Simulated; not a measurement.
# Sc2NO2: what a guessed cell relaxes into, part 2 of 2

Where does this trial cell of Sc2NO2 go when cell and atoms are let free?

DFT PBE, scalar-relativistic, plane waves, PAW. Earlier steps stand in the parts before.

## Step 4: A loose first relaxation

The input, input.yaml:

```yaml
crystal:
  lattice:
    - [3.42219016, 0.0, 0.0]
    - [-1.71109508, 2.96370361, 0.0]
    - [0.0, 0.0, 5.90386476]
  atoms:
    - { symbol: Sc, position: [0.33333333, 0.66666667, 0.28142071] }
    - { symbol: Sc, position: [0.66666667, 0.33333333, 0.71857929] }
    - { symbol: "N", position: [0.0, 0.0, 0.0], spin: 1.0 }
    - { symbol: O, position: [0.33333333, 0.66666667, 0.62930179], spin: 1.0 }
    - { symbol: O, position: [0.66666667, 0.33333333, 0.37069821], spin: 1.0 }
basis:
  ecutwfc: 420
kpoints:
  mp_grid: { grid: [6, 6, 4] }
hamiltonian:
  xc: pbe
scf:
  occupations: { method: gaussian, width: 0.1 }
  lower_state_search: "off"
output:
  forces: true
  stress: true
  eigenvalues: true
  populations: true
magnetization:
  spin_polarized: true
relax:
  adjacent_minimum: "off"
  f_tol: 0.04
  max_steps: 70
  cell: { stress_tol: 0.4 }
```

Launch:

```sh
> dft run input.yaml --threads 1 --pin off --max-ram 2560MiB --backend cpu --events-out ev --progress --plain --runs-dir out
```

The log of the run:

```text
Warning: RAYON_NUM_THREADS=1 ignored (pool sized by the plan → 1); use --threads N
Engine: dft, x86_64-unknown-linux-gnu
Pseudopotentials: kind: paw
Pseudopotential: Sc, paw, valence charge 11, recommended cutoff 420 eV (normal), Sc.paw
Pseudopotential: N, paw, valence charge 5, recommended cutoff 420 eV (normal), N.paw
Pseudopotential: O, paw, valence charge 6, recommended cutoff 420 eV (normal), O.paw
Functional definition: PBE
  parameter kappa = 0.804
  parameter beta = 0.06672455060314922
  exchange = pbe_x(kappa = kappa, mu = beta*pi^2/3)
  correlation = pbe_c(beta = beta)
Crystal: 5 atoms, lattice volume = 59.879 Å³
Basis set: ecut = 420 eV, 1159 PW (Γ), exchange–correlation on 48×48×80 points (8 copies of the dense FFT grid, shifted against one another)
Bands: 26, of which v1, the nominal top of the filled ones, is band 20 counted from 1 (19 counted from 0)
Symmetry: 12 space group operations
Space group: P-3m1 (ITA 164), of the structure as read, at distance tolerance 3.9e-5 Å
Magnetic group: BNS 164.85 (UNI 1315), of the structure as read, at distance tolerance 3.9e-5 Å
k-points: 24 of 144
Non-local potential: Sc, projectors of the file, l = 0: 3, l = 1: 2, l = 2: 3, l = 3: 1
Non-local potential: N, projectors of the file, l = 0: 2, l = 1: 2, l = 2: 1
Non-local potential: O, projectors of the file, l = 0: 2, l = 1: 2, l = 2: 1
PAW form: soft (Blöchl's): semilocal exchange-correlation on the pseudo side does not see the compensation charge
PAW one-centre angular grid: Sc, 590 points (default); XC on 64 Gauss nodes
PAW one-centre angular grid: N, 110 points (default); XC on 64 Gauss nodes
PAW one-centre angular grid: O, 110 points (default); XC on 64 Gauss nodes
Initial density: superposition of atomic densities (chi_scale 0.1, normalization cell, long waves kept (reshape's long-wave potential 0.11 eV rms))
Starting moments: Σ|m| = 3 μB on 3 of 5 sites
Initial wavefunctions: pseudopotential atomic-orbital guess
Functional: x = pbe(κ = 0.804, μ = 0.2195149727645171), c = pbe(β = 0.06672455060314922)
SCF iter   1: F=—  HF=-5796.637390 eV  |F-HF|=—  |Δ(HF+E_count)|=         —  Δρ=5.13e-2 (↑4.78e-2 ↓5.13e-2)  dr2=1.47e0  dr2_m=1.06e0  M=1.000 μB ∫|m|=1.484 μB  β_m=0.30  ethr=3.10e-3  ⟨swp⟩=4.2  Hψ=4204  notcnv=0
preconditioner: auto → Kerker (q_TF=auto, 2.540 Å⁻¹)  [metal: Δε(μ)=0.010 eV  Ē_g=17.355 eV  σ=0.100 eV  W_gap=0.06  n_scr=22 (ndim 8)  ℏωp=28.4 eV  f_vac=0.000  D(μ)=2.77/eV (n_scr^D=22)]
spin=Collinear: Kerker preconditioning applied to the charge; magnetization (m = ρ↑ − ρ↓) channel mixes plain (no charge-response kernel on spin).
SCF iter   2: F=—  HF=-5796.801891 eV  |F-HF|=—  |Δ(HF+E_count)|=   1.65e-1  Δρ=4.05e-2 (↑3.53e-2 ↓4.05e-2)  dr2=8.04e-1  dr2_m=6.27e-1  M=1.000 μB ∫|m|=1.376 μB  β_m=0.30  ethr=3.10e-3  ⟨swp⟩=2.0  Hψ=1866  notcnv=0  defer=69
SCF iter   3: F=—  HF=-5796.885297 eV  |F-HF|=—  |Δ(HF+E_count)|=   8.34e-2  Δρ=2.70e-2 (↑2.68e-2 ↓2.70e-2)  dr2=1.43e-1  dr2_m=3.70e-1  M=0.996 μB ∫|m|=1.281 μB  β_m=0.30  ethr=2.06e-3  ⟨swp⟩=2.3  Hψ=2004  notcnv=0  defer=69
SCF iter   4: F=—  HF=-5796.957603 eV  |F-HF|=—  |Δ(HF+E_count)|=   7.23e-2  Δρ=2.07e-2 (↑2.07e-2 ↓1.98e-2)  dr2=4.52e-2  dr2_m=2.14e-1  M=0.996 μB ∫|m|=1.220 μB  β_m=0.30  ethr=3.65e-4  ⟨swp⟩=2.3  Hψ=1961  notcnv=0  defer=69
SCF iter   5: F=—  HF=-5797.002180 eV  |F-HF|=—  |Δ(HF+E_count)|=   4.46e-2  Δρ=1.54e-2 (↑1.54e-2 ↓1.52e-2)  dr2=1.46e-2  dr2_m=1.25e-1  M=0.997 μB ∫|m|=1.178 μB  β_m=0.30  ethr=1.16e-4  ⟨swp⟩=2.2  Hψ=1882  notcnv=0  defer=69
SCF iter   6: F=—  HF=-5797.031743 eV  |F-HF|=—  |Δ(HF+E_count)|=   2.96e-2  Δρ=1.20e-2 (↑1.15e-2 ↓1.20e-2)  dr2=2.73e-3  dr2_m=7.54e-2  M=0.996 μB ∫|m|=1.143 μB  β_m=0.30  ethr=3.74e-5  ⟨swp⟩=2.9  Hψ=2333  notcnv=0  defer=69
SCF iter   7: F=—  HF=-5797.047793 eV  |F-HF|=—  |Δ(HF+E_count)|=   1.60e-2  Δρ=9.52e-3 (↑8.83e-3 ↓9.52e-3)  dr2=1.44e-3  dr2_m=4.57e-2  M=0.997 μB ∫|m|=1.117 μB  β_m=0.30  ethr=7.01e-6  ⟨swp⟩=2.0  Hψ=1712  notcnv=0  defer=69
SCF iter   8: F=—  HF=-5797.057723 eV  |F-HF|=—  |Δ(HF+E_count)|=   9.93e-3  Δρ=7.13e-3 (↑7.13e-3 ↓7.13e-3)  dr2=1.96e-4  dr2_m=2.78e-2  M=0.998 μB ∫|m|=1.097 μB  β_m=0.30  ethr=3.70e-6  ⟨swp⟩=2.0  Hψ=1942  notcnv=0  defer=69
SCF iter   9: F=—  HF=-5797.063621 eV  |F-HF|=—  |Δ(HF+E_count)|=   5.90e-3  Δρ=5.77e-3 (↑5.46e-3 ↓5.77e-3)  dr2=2.03e-4  dr2_m=1.72e-2  M=0.998 μB ∫|m|=1.081 μB  β_m=0.30  ethr=5.02e-7  ⟨swp⟩=2.0  Hψ=1749  notcnv=0  defer=69
SCF iter  10: F=—  HF=-5797.067358 eV  |F-HF|=—  |Δ(HF+E_count)|=   3.74e-3  Δρ=4.61e-3 (↑4.23e-3 ↓4.61e-3)  dr2=1.93e-4  dr2_m=1.07e-2  M=0.999 μB ∫|m|=1.070 μB  β_m=0.30  ethr=5.02e-7  ⟨swp⟩=2.0  Hψ=1835  notcnv=0  defer=69
Mixer restart at iter 10: flushing history
spin-set hold released at iteration 10 (site moments contracting): the magnetisation degrees of freedom join the quasi-Newton model from the next iteration; the mixer history was flushed
SCF iter  11: F=—  HF=-5797.069730 eV  |F-HF|=—  |Δ(HF+E_count)|=   2.37e-3  Δρ=3.74e-3 (↑3.30e-3 ↓3.74e-3)  dr2=2.96e-4  dr2_m=6.73e-3  M=0.999 μB ∫|m|=1.061 μB  β_m=0.57  ethr=4.96e-7  ⟨swp⟩=2.0  Hψ=1786  notcnv=0  defer=69
SCF iter  12: F=—  HF=-5797.073910 eV  |F-HF|=—  |Δ(HF+E_count)|=   4.18e-3  Δρ=8.00e-4 (↑4.55e-4 ↓8.00e-4)  dr2=3.35e-4  dr2_m=1.78e-4  M=1.000 μB ∫|m|=1.034 μB  β_m=0.82  ethr=4.96e-7  ⟨swp⟩=2.9  Hψ=2194  notcnv=0  defer=69
SCF iter  13: F=—  HF=-5797.073970 eV  |F-HF|=—  |Δ(HF+E_count)|=   5.99e-5  Δρ=9.36e-5 (↑9.36e-5 ↓8.84e-5)  dr2=8.39e-5  dr2_m=3.33e-7  M=1.000 μB ∫|m|=1.029 μB  β_m=0.91  ethr=4.96e-7  ⟨swp⟩=2.0  Hψ=1806  notcnv=0  defer=69
SCF iter  14: F=—  HF=-5797.074189 eV  |F-HF|=—  |Δ(HF+E_count)|=   2.19e-4  Δρ=8.37e-5 (↑5.36e-5 ↓8.37e-5)  dr2=2.01e-5  dr2_m=5.20e-7  M=0.999 μB ∫|m|=1.029 μB  β_m=0.96  ethr=2.15e-7  ⟨swp⟩=2.2  Hψ=1655  notcnv=0  defer=69
SCF iter  15: F=—  HF=-5797.074189 eV  |F-HF|=—  |Δ(HF+E_count)|=   2.98e-7  Δρ=8.41e-5 (↑7.10e-5 ↓8.41e-5)  dr2=1.57e-5  dr2_m=5.40e-8  M=0.999 μB ∫|m|=1.029 μB  β_m=0.78  ethr=5.16e-8  ⟨swp⟩=2.0  Hψ=1734  notcnv=0  defer=69
SCF iter  16: F=—  HF=-5797.074186 eV  |F-HF|=—  |Δ(HF+E_count)|=   2.96e-6  Δρ=1.60e-5 (↑1.60e-5 ↓1.29e-5)  dr2=4.63e-7  dr2_m=3.03e-8  M=0.999 μB ∫|m|=1.029 μB  β_m=0.89  ethr=4.04e-8  ⟨swp⟩=2.0  Hψ=1622  notcnv=0  defer=69
iter 17 did not close the SCF: its close was put off for a magnetic moment that had not settled (scf_convergence_deferred on its scf_iter line)
SCF iter  17: F=-5797.074186 eV  HF=-5797.074186 eV  |F-HF|=2.48e-8  |Δ(HF+E_count)|=   1.69e-7  Δρ=5.21e-6 (↑5.21e-6 ↓4.74e-6)  dr2=8.16e-8  dr2_m=1.58e-9  M=0.999 μB ∫|m|=1.029 μB  β_m=0.89  ethr=2.56e-10  ⟨swp⟩=7.0  Hψ=4972  notcnv=0
SCF iter  18: F=-5797.074186 eV  HF=-5797.074186 eV  |F-HF|=2.46e-9  |Δ(HF+E_count)|=   8.83e-9  Δρ=2.91e-6 (↑2.48e-6 ↓2.91e-6)  dr2=1.34e-8  dr2_m=8.30e-10  M=0.999 μB ∫|m|=1.029 μB  ethr=2.09e-10  ⟨swp⟩=1.6  Hψ=3164  notcnv=0
SCF 1 converged in 18 iterations: F = -5797.074186 eV  dr2 = 1.34e-8
relax step   1: F+E_penalty+E_count = -5797.07418598 eV  Δ(F+E_penalty+E_count) = +0.000e0 eV  max|allowed force component| = 2.123e0 eV/Å  Δτ_max = 0.0000 Å  P = +2.696 GPa  Ω = 59.879 Å³  (18 SCF iters, dr2 threshold 1.00e-7 eV, accepted)
[... from here on, the SCF cycles and remarks between the steps are left out ...]
relax step   2: F+E_penalty+E_count = -5797.41665234 eV  Δ(F+E_penalty+E_count) = -3.425e-1 eV  max|allowed force component| = 1.029e0 eV/Å  Δτ_max = 0.1237 Å  P = +3.182 GPa  Ω = 57.036 Å³  energy of the carried Pulay correction = +1.015e-2 eV  (13 SCF iters, dr2 threshold 5.00e-7 eV, accepted)
relax step   3: F+E_penalty+E_count = -5797.50152406 eV  Δ(F+E_penalty+E_count) = -8.487e-2 eV  max|allowed force component| = 1.724e-1 eV/Å  Δτ_max = 0.0724 Å  P = +1.498 GPa  Ω = 56.637 Å³  energy of the carried Pulay correction = +1.161e-2 eV  (11 SCF iters, dr2 threshold 5.00e-7 eV, accepted)
relax step   4: F+E_penalty+E_count = -5797.52169126 eV  Δ(F+E_penalty+E_count) = -2.017e-2 eV  max|allowed force component| = 1.778e-1 eV/Å  Δτ_max = 0.0026 Å  P = -1.169 GPa  Ω = 57.649 Å³  energy of the carried Pulay correction = +7.915e-3 eV  (9 SCF iters, dr2 threshold 5.00e-7 eV, accepted)
relax step   5: F+E_penalty+E_count = -5797.53500203 eV  Δ(F+E_penalty+E_count) = -1.331e-2 eV  max|allowed force component| = 1.835e-1 eV/Å  Δτ_max = 0.0178 Å  P = +0.090 GPa  Ω = 57.456 Å³  energy of the carried Pulay correction = +8.614e-3 eV  (9 SCF iters, dr2 threshold 5.00e-7 eV, accepted)
relax step   6: F+E_penalty+E_count = -5797.53913148 eV  Δ(F+E_penalty+E_count) = -4.129e-3 eV  max|allowed force component| = 4.878e-2 eV/Å  Δτ_max = 0.0161 Å  P = +0.367 GPa  Ω = 57.321 Å³  energy of the carried Pulay correction = +9.107e-3 eV  (10 SCF iters, dr2 threshold 5.00e-7 eV, accepted)
relax step   7: F+E_penalty+E_count = -5797.53911485 eV  Δ(F+E_penalty+E_count) = +1.662e-5 eV  max|allowed force component| = 2.591e-3 eV/Å  Δτ_max = 0.0050 Å  P = +0.030 GPa  Ω = 57.441 Å³  energy of the carried Pulay correction = +8.669e-3 eV  (8 SCF iters, dr2 threshold 4.58e-7 eV, accepted)
relax step   8: F+E_penalty+E_count = -5797.53216060 eV  Δ(F+E_penalty+E_count) = +6.954e-3 eV  max|allowed force component| = 2.729e-3 eV/Å  Δτ_max = 0.0000 Å  P = -0.187 GPa  Ω = 57.441 Å³  stress off target by 2.02e-1 GPa  SCF on the basis re-selected at this cell (its energy is not comparable with the rows above)  (5 SCF iters)
basis re-selected at this cell: Δ(F+E_penalty+E_count) = +6.954e-3 eV, ΔP = -0.217 GPa vs the last step (what re-selecting the basis moved, of the pressure what is left beyond the Pulay correction that the steps carried, after the strain that the cell walked since its last selection, with what the two solves' SCF thresholds leave and, on support functions, any second-order correction that the steps lacked; it is no measure of the basis error at this ecutwfc). This SCF's stress stands 2.02e-1 GPa from its target on what of the cell is left free (relax.cell.stress_tol is 4.00e-1 GPa) and its largest allowed force component is 2.73e-3 eV/Å (relax.f_tol is 4.00e-2 eV/Å): within both
SCF converged after 5 iterations
Magnetization: 0.7493 μB (19.8746 up, 19.1254 down)
Absolute magnetization: 0.7962 μB (∫|ρ↑−ρ↓|, with the PAW one-centre terms)
Spin contamination: 0.0071 ħ² per cell (⟨S²⟩ above its minimum at these occupations)
Per-site moments (μB) at R_I (Å): [(-0.004197699519502546, 0.8480924296044081), (-0.004197699519502662, 0.8480924296044083), (0.4928510621722412, 0.9960522827684906), (0.09704798829610756, 0.8480924296044083), (0.09704798829610746, 0.8480924296044081)]
Free energy (F): -5797.532161 eV
Harris-Foulkes:  -5797.532161 eV  (|F-HF|=2.54e-10)
Internal energy: -5797.520207 eV  (E = F + TS)
E sigma→0 (E₀):  -5797.526184 eV
Entropy (-TS):   -0.011954 eV (-2.391 meV/atom)
Fermi energy:    9.595341 eV
--- Per-component energies (eV) ---
  E_band       = -260.439383
  E_kinetic    = 1005.686231
  E_local      = -2205.635452  (includes V_loc(G=0)·N_el)
  E_nonlocal   = 299.474104
  E_hartree    = 742.701363
  E_xc         = -419.855616
  E_vxc        = -527.700195  (∫ρ·V_xc dr)
  E_paw        = -2351.109769  (= ΣΔE_a)
  E_vpaw       = -317.670778  (= ΣTr[D̂ρ^β])
  E_aug_tail   = 0.005001  (compensation charges beyond the density's cutoff)
  E_ewald      = -2868.786069
  E_smearing   = -0.011954  (= −TS)
  E_closure    = -0.000000  (closes the sum)
  Σ components = -5797.532161   (vs F -5797.532161, Δ=0.00e0)
--- Forces (eV/Å), atoms counted from 1 ---
  atom   1  Sc     0.00000000    -0.00000000     0.00172070
  atom   2  Sc    -0.00000000     0.00000000    -0.00172070
  atom   3  N      0.00000000    -0.00000000     0.00000000
  atom   4  O      0.00000000    -0.00000000     0.00272941
  atom   5  O     -0.00000000     0.00000000    -0.00272941
  max |Σ_I F_I| component: 1.85e-17 eV/Å
--- Stress (GPa, compression-positive) ---
       -0.179739      -0.000000       0.000000
       -0.000000      -0.179739       0.000000
        0.000000       0.000000      -0.202070
  P = ⅓ Tr σ = -0.1872 GPa (-1.872 kbar)
--- Band table (eV; the first three rows and the last of 48) ---
  k-point 0 ↑: bands = ["-38.0934", "-38.0599", "-16.9610", "-16.6116", "-16.6116", "-16.6064", "-16.5796", "-16.5796", "-7.8255", "-6.9582", "-2.5727", "5.8958", "6.2244", "6.2244", "6.5323", "6.5323", "6.8435", "9.7802", "9.7802", "9.7997", "13.5209", "13.5209", "13.9476", "14.7201", "14.7201", "15.1045"]
[... 3 lines left out ...]
--- Relaxed structure (7 steps of the walk, 7 accepted, 1 SCFs on fresh bases) ---
  F+E_penalty+E_count = -5797.53216060 eV   max|allowed force component| = 2.729e-3 eV/Å   (the final SCF, on the basis selected at the relaxed cell)
  cell:  # Å, volume = 57.4411 Å³
    - [3.392376763632295, -3.4536107056236004e-33, 8.23020482651957e-18]
    - [-1.6961883818161474, 2.937884456513605, -4.115102413259775e-18]
    - [1.419851440546931e-17, 2.1531401453443715e-32, 5.7634647026035575]
  atoms:
    - { symbol: Sc, position: [0.33333333333333337, 0.6666666666666667, 0.24504217394353733] }
    - { symbol: Sc, position: [0.6666666666666667, 0.33333333333333337, 0.754957826056463] }
    - { symbol: N, position: [7.799856344161633e-34, -1.0771080040804303e-33, -4.7012553206975765e-19] }
    - { symbol: O, position: [0.33333333333333337, 0.6666666666666667, 0.6464658515130349] }
    - { symbol: O, position: [0.6666666666666667, 0.33333333333333337, 0.35353414848696507] }
--- Löwdin populations: 5 sites ---
  site symbol       q [e]    m [muB]
     0     Sc      9.9108    -0.0167
     1     Sc      9.9108    -0.0167
     2      N      5.7692     0.5707
     3      O      6.6447     0.1070
     4      O      6.6447     0.1070
  spilling = 0.003070 (of n_electrons = 39.000000)
```

Run time: 14 s. Hardware: 1 thread of AMD EPYC 9R45 (Zen 5), shared host; peak memory 0.44 GiB.

Step by step:

```
step  E - E(step 1) (eV/cell)  largest force component (eV/Å)  pressure (GPa)  volume (Å³)
   1                   0.0000                          2.1233            2.70        59.88
   2                  -0.3425                          1.0286            3.18        57.04
   3                  -0.4273                          0.1724            1.50        56.64
   4                  -0.4475                          0.1778           -1.17        57.65
   5                  -0.4608                          0.1835            0.09        57.46
   6                  -0.4649                          0.0488            0.37        57.32
   7                  -0.4649                          0.0026            0.03        57.44
   8                  -0.4580                          0.0027           -0.19        57.44
```

Step 1 is the start. Step 8 repeats the geometry before it on a plane-wave basis chosen anew for that cell, so its energy need not be comparable with the rows above.

|  | before | after | change |
| --- | --- | --- | --- |
| a (Å) | 3.422 | 3.392 | -0.9 % |
| b (Å) | 3.422 | 3.392 | -0.9 % |
| c (Å) | 5.904 | 5.763 | -2.4 % |
| volume (Å³/atom) | 11.98 | 11.49 | -4.1 % |
| shortest distance (Å) | 2.045 | 2.056 | +0.5 % |
| space group (0.01 Å) | P-3m1 | P-3m1 | same |

The run keeps the 12 symmetry operations of the start, so it could not have lowered the symmetry.

By site:

| atom | moment in the atom's sphere (μB) | Löwdin electrons |
| --- | --- | --- |
| Sc1 | 0.00 | 9.91 |
| Sc2 | 0.00 | 9.91 |
| N3 | 0.49 | 5.77 |
| O4 | 0.10 | 6.64 |
| O5 | 0.10 | 6.64 |

## Step 5: Full relaxation

The end of the coarse run is made exact in the group found at a tolerance of 0.06 Å and reduced to its primitive cell.

The input, input.yaml:

```yaml
crystal:
  lattice:
    - [3.3923767636, 0.0, 0.0]
    - [-1.6961883818, 2.9378844565, 0.0]
    - [0.0, 0.0, 5.7634647026]
  atoms:
    - { symbol: Sc, position: [0.3333333333, 0.6666666667, 0.2450421739] }
    - { symbol: Sc, position: [0.6666666667, 0.3333333333, 0.7549578261] }
    - { symbol: "N", position: [0.0, 0.0, 0.0], spin: 0.54 }
    - { symbol: O, position: [0.3333333333, 0.6666666667, 0.6464658515] }
    - { symbol: O, position: [0.6666666667, 0.3333333333, 0.3535341485] }
basis:
  ecutwfc: 420
kpoints:
  mp_grid: { grid: [12, 12, 8] }
hamiltonian:
  xc: pbe
scf:
  occupations: { method: gaussian, width: 0.1 }
output:
  forces: true
  stress: true
  eigenvalues: true
  populations: true
magnetization:
  spin_polarized: true
relax:
  adjacent_minimum: "off"
  f_tol: 0.01
  max_steps: 80
  cell: { stress_tol: 0.05 }
```

Launch:

```sh
> dft run input.yaml --threads 1 --pin off --max-ram 2560MiB --backend cpu --events-out ev --progress --plain --runs-dir out
```

The log of the run, cut to the lines that bear on the results:

```text
Warning: RAYON_NUM_THREADS=1 ignored (pool sized by the plan → 1); use --threads N
[...]
[... 5 set-up lines as earlier in the session ...]
[...]
Crystal: 5 atoms, lattice volume = 57.441 Å³
Basis set: ecut = 420 eV, 1135 PW (Γ), exchange–correlation on 48×48×80 points (8 copies of the dense FFT grid, shifted against one another)
Bands: 25, of which v1, the nominal top of the filled ones, is band 20 counted from 1 (19 counted from 0)
[... 2 set-up lines as earlier in the session ...]
Magnetic group: BNS 164.85 (UNI 1315), of the structure as read, at distance tolerance 3.9e-5 Å
[...]
  cell:  # Å, volume = 57.3633 Å³
    - [3.3962364615955702, 0.0, 3.527734169901762e-36]
    - [-1.6981182307977851, 2.9412270530007367, -2.934666979660953e-33]
    - [5.9934296173985914e-36, -5.753692432702649e-33, 5.742591726594257]
  atoms:
    - { symbol: Sc, position: [0.3333333333333334, 0.6666666666666669, 0.24515675893187178] }
    - { symbol: Sc, position: [0.6666666666666666, 0.3333333333333334, 0.7548432410681284] }
    - { symbol: N, position: [2.1498666517636783e-35, -2.512941391268246e-35, 0.0] }
    - { symbol: O, position: [0.3333333333333334, 0.6666666666666669, 0.6462980302784802] }
    - { symbol: O, position: [0.6666666666666666, 0.3333333333333334, 0.3537019697215199] }
--- Löwdin populations: 5 sites ---
  site symbol       q [e]    m [muB]
     0     Sc      9.9105    -0.0186
     1     Sc      9.9105    -0.0186
     2      N      5.7671     0.6447
     3      O      6.6460     0.1193
     4      O      6.6460     0.1193
  spilling = 0.003070 (of n_electrons = 39.000000)
```

Wall time 34 s (1 thread of AMD EPYC 9R45 (Zen 5), shared host); peak memory 0.64 GiB.

Relaxation path:

```csv
step,E - E(step 1) (eV/cell),largest force component (eV/Å),pressure (GPa),volume (Å³)
1,0.0000,0.0043,-0.11,57.44
2,-0.0004,0.0202,0.06,57.36
3,-0.0006,0.0135,0.07,57.33
4,-0.0005,0.0082,-0.01,57.36
5,-0.0003,0.0080,-0.02,57.36
```

Step 1 is the start. Step 5 repeats the geometry before it on a plane-wave basis chosen anew for that cell, so its energy need not be comparable with the rows above.

|  | before | after | change |
| --- | --- | --- | --- |
| a (Å) | 3.392 | 3.396 | +0.1 % |
| b (Å) | 3.392 | 3.396 | +0.1 % |
| c (Å) | 5.763 | 5.743 | -0.4 % |
| volume (Å³/atom) | 11.49 | 11.47 | -0.1 % |
| shortest distance (Å) | 2.056 | 2.058 | +0.1 % |
| space group (0.01 Å) | P-3m1 | P-3m1 | same |

The run keeps the 12 symmetry operations of the start, so it could not have lowered the symmetry.

Site by site:

| atom | moment in the atom's sphere (μB) | Löwdin electrons |
| --- | --- | --- |
| Sc1 | 0.00 | 9.91 |
| Sc2 | 0.00 | 9.91 |
| N3 | 0.56 | 5.77 |
| O4 | 0.11 | 6.65 |
| O5 | 0.11 | 6.65 |

## Step 6: What came out

This closing draws on all 2 parts. Changes of volume or cell count from the first structure of part 1.

| quantity | value |
| --- | --- |
| symmetry at the end (tolerance 0.05 Å) | space group P-3m1 (No. 164) |
| conventional cell | a = 3.396 Å, b = 3.396 Å, c = 5.743 Å, α = 90.00°, β = 90.00°, γ = 120.00° |
| volume | 11.47 Å³/atom |
| energy over the elements (uncorrected; H, N, O, F and Cl as molecules) | -2.39 eV/atom |
| gap on the mesh | none (metal) |
| total moment | 0.84 μB/cell |

What this shows: The space group P-3m1 (No. 164) is kept, and the volume per atom shrinks by 4.2 % from the first guess. A negative formation energy is needed for stability but isn't enough; other structures and compounds were not set against it here. No finished test with a distortion of lower symmetry is shown, so the end may be a saddle point. Other magnetic orders were not searched.
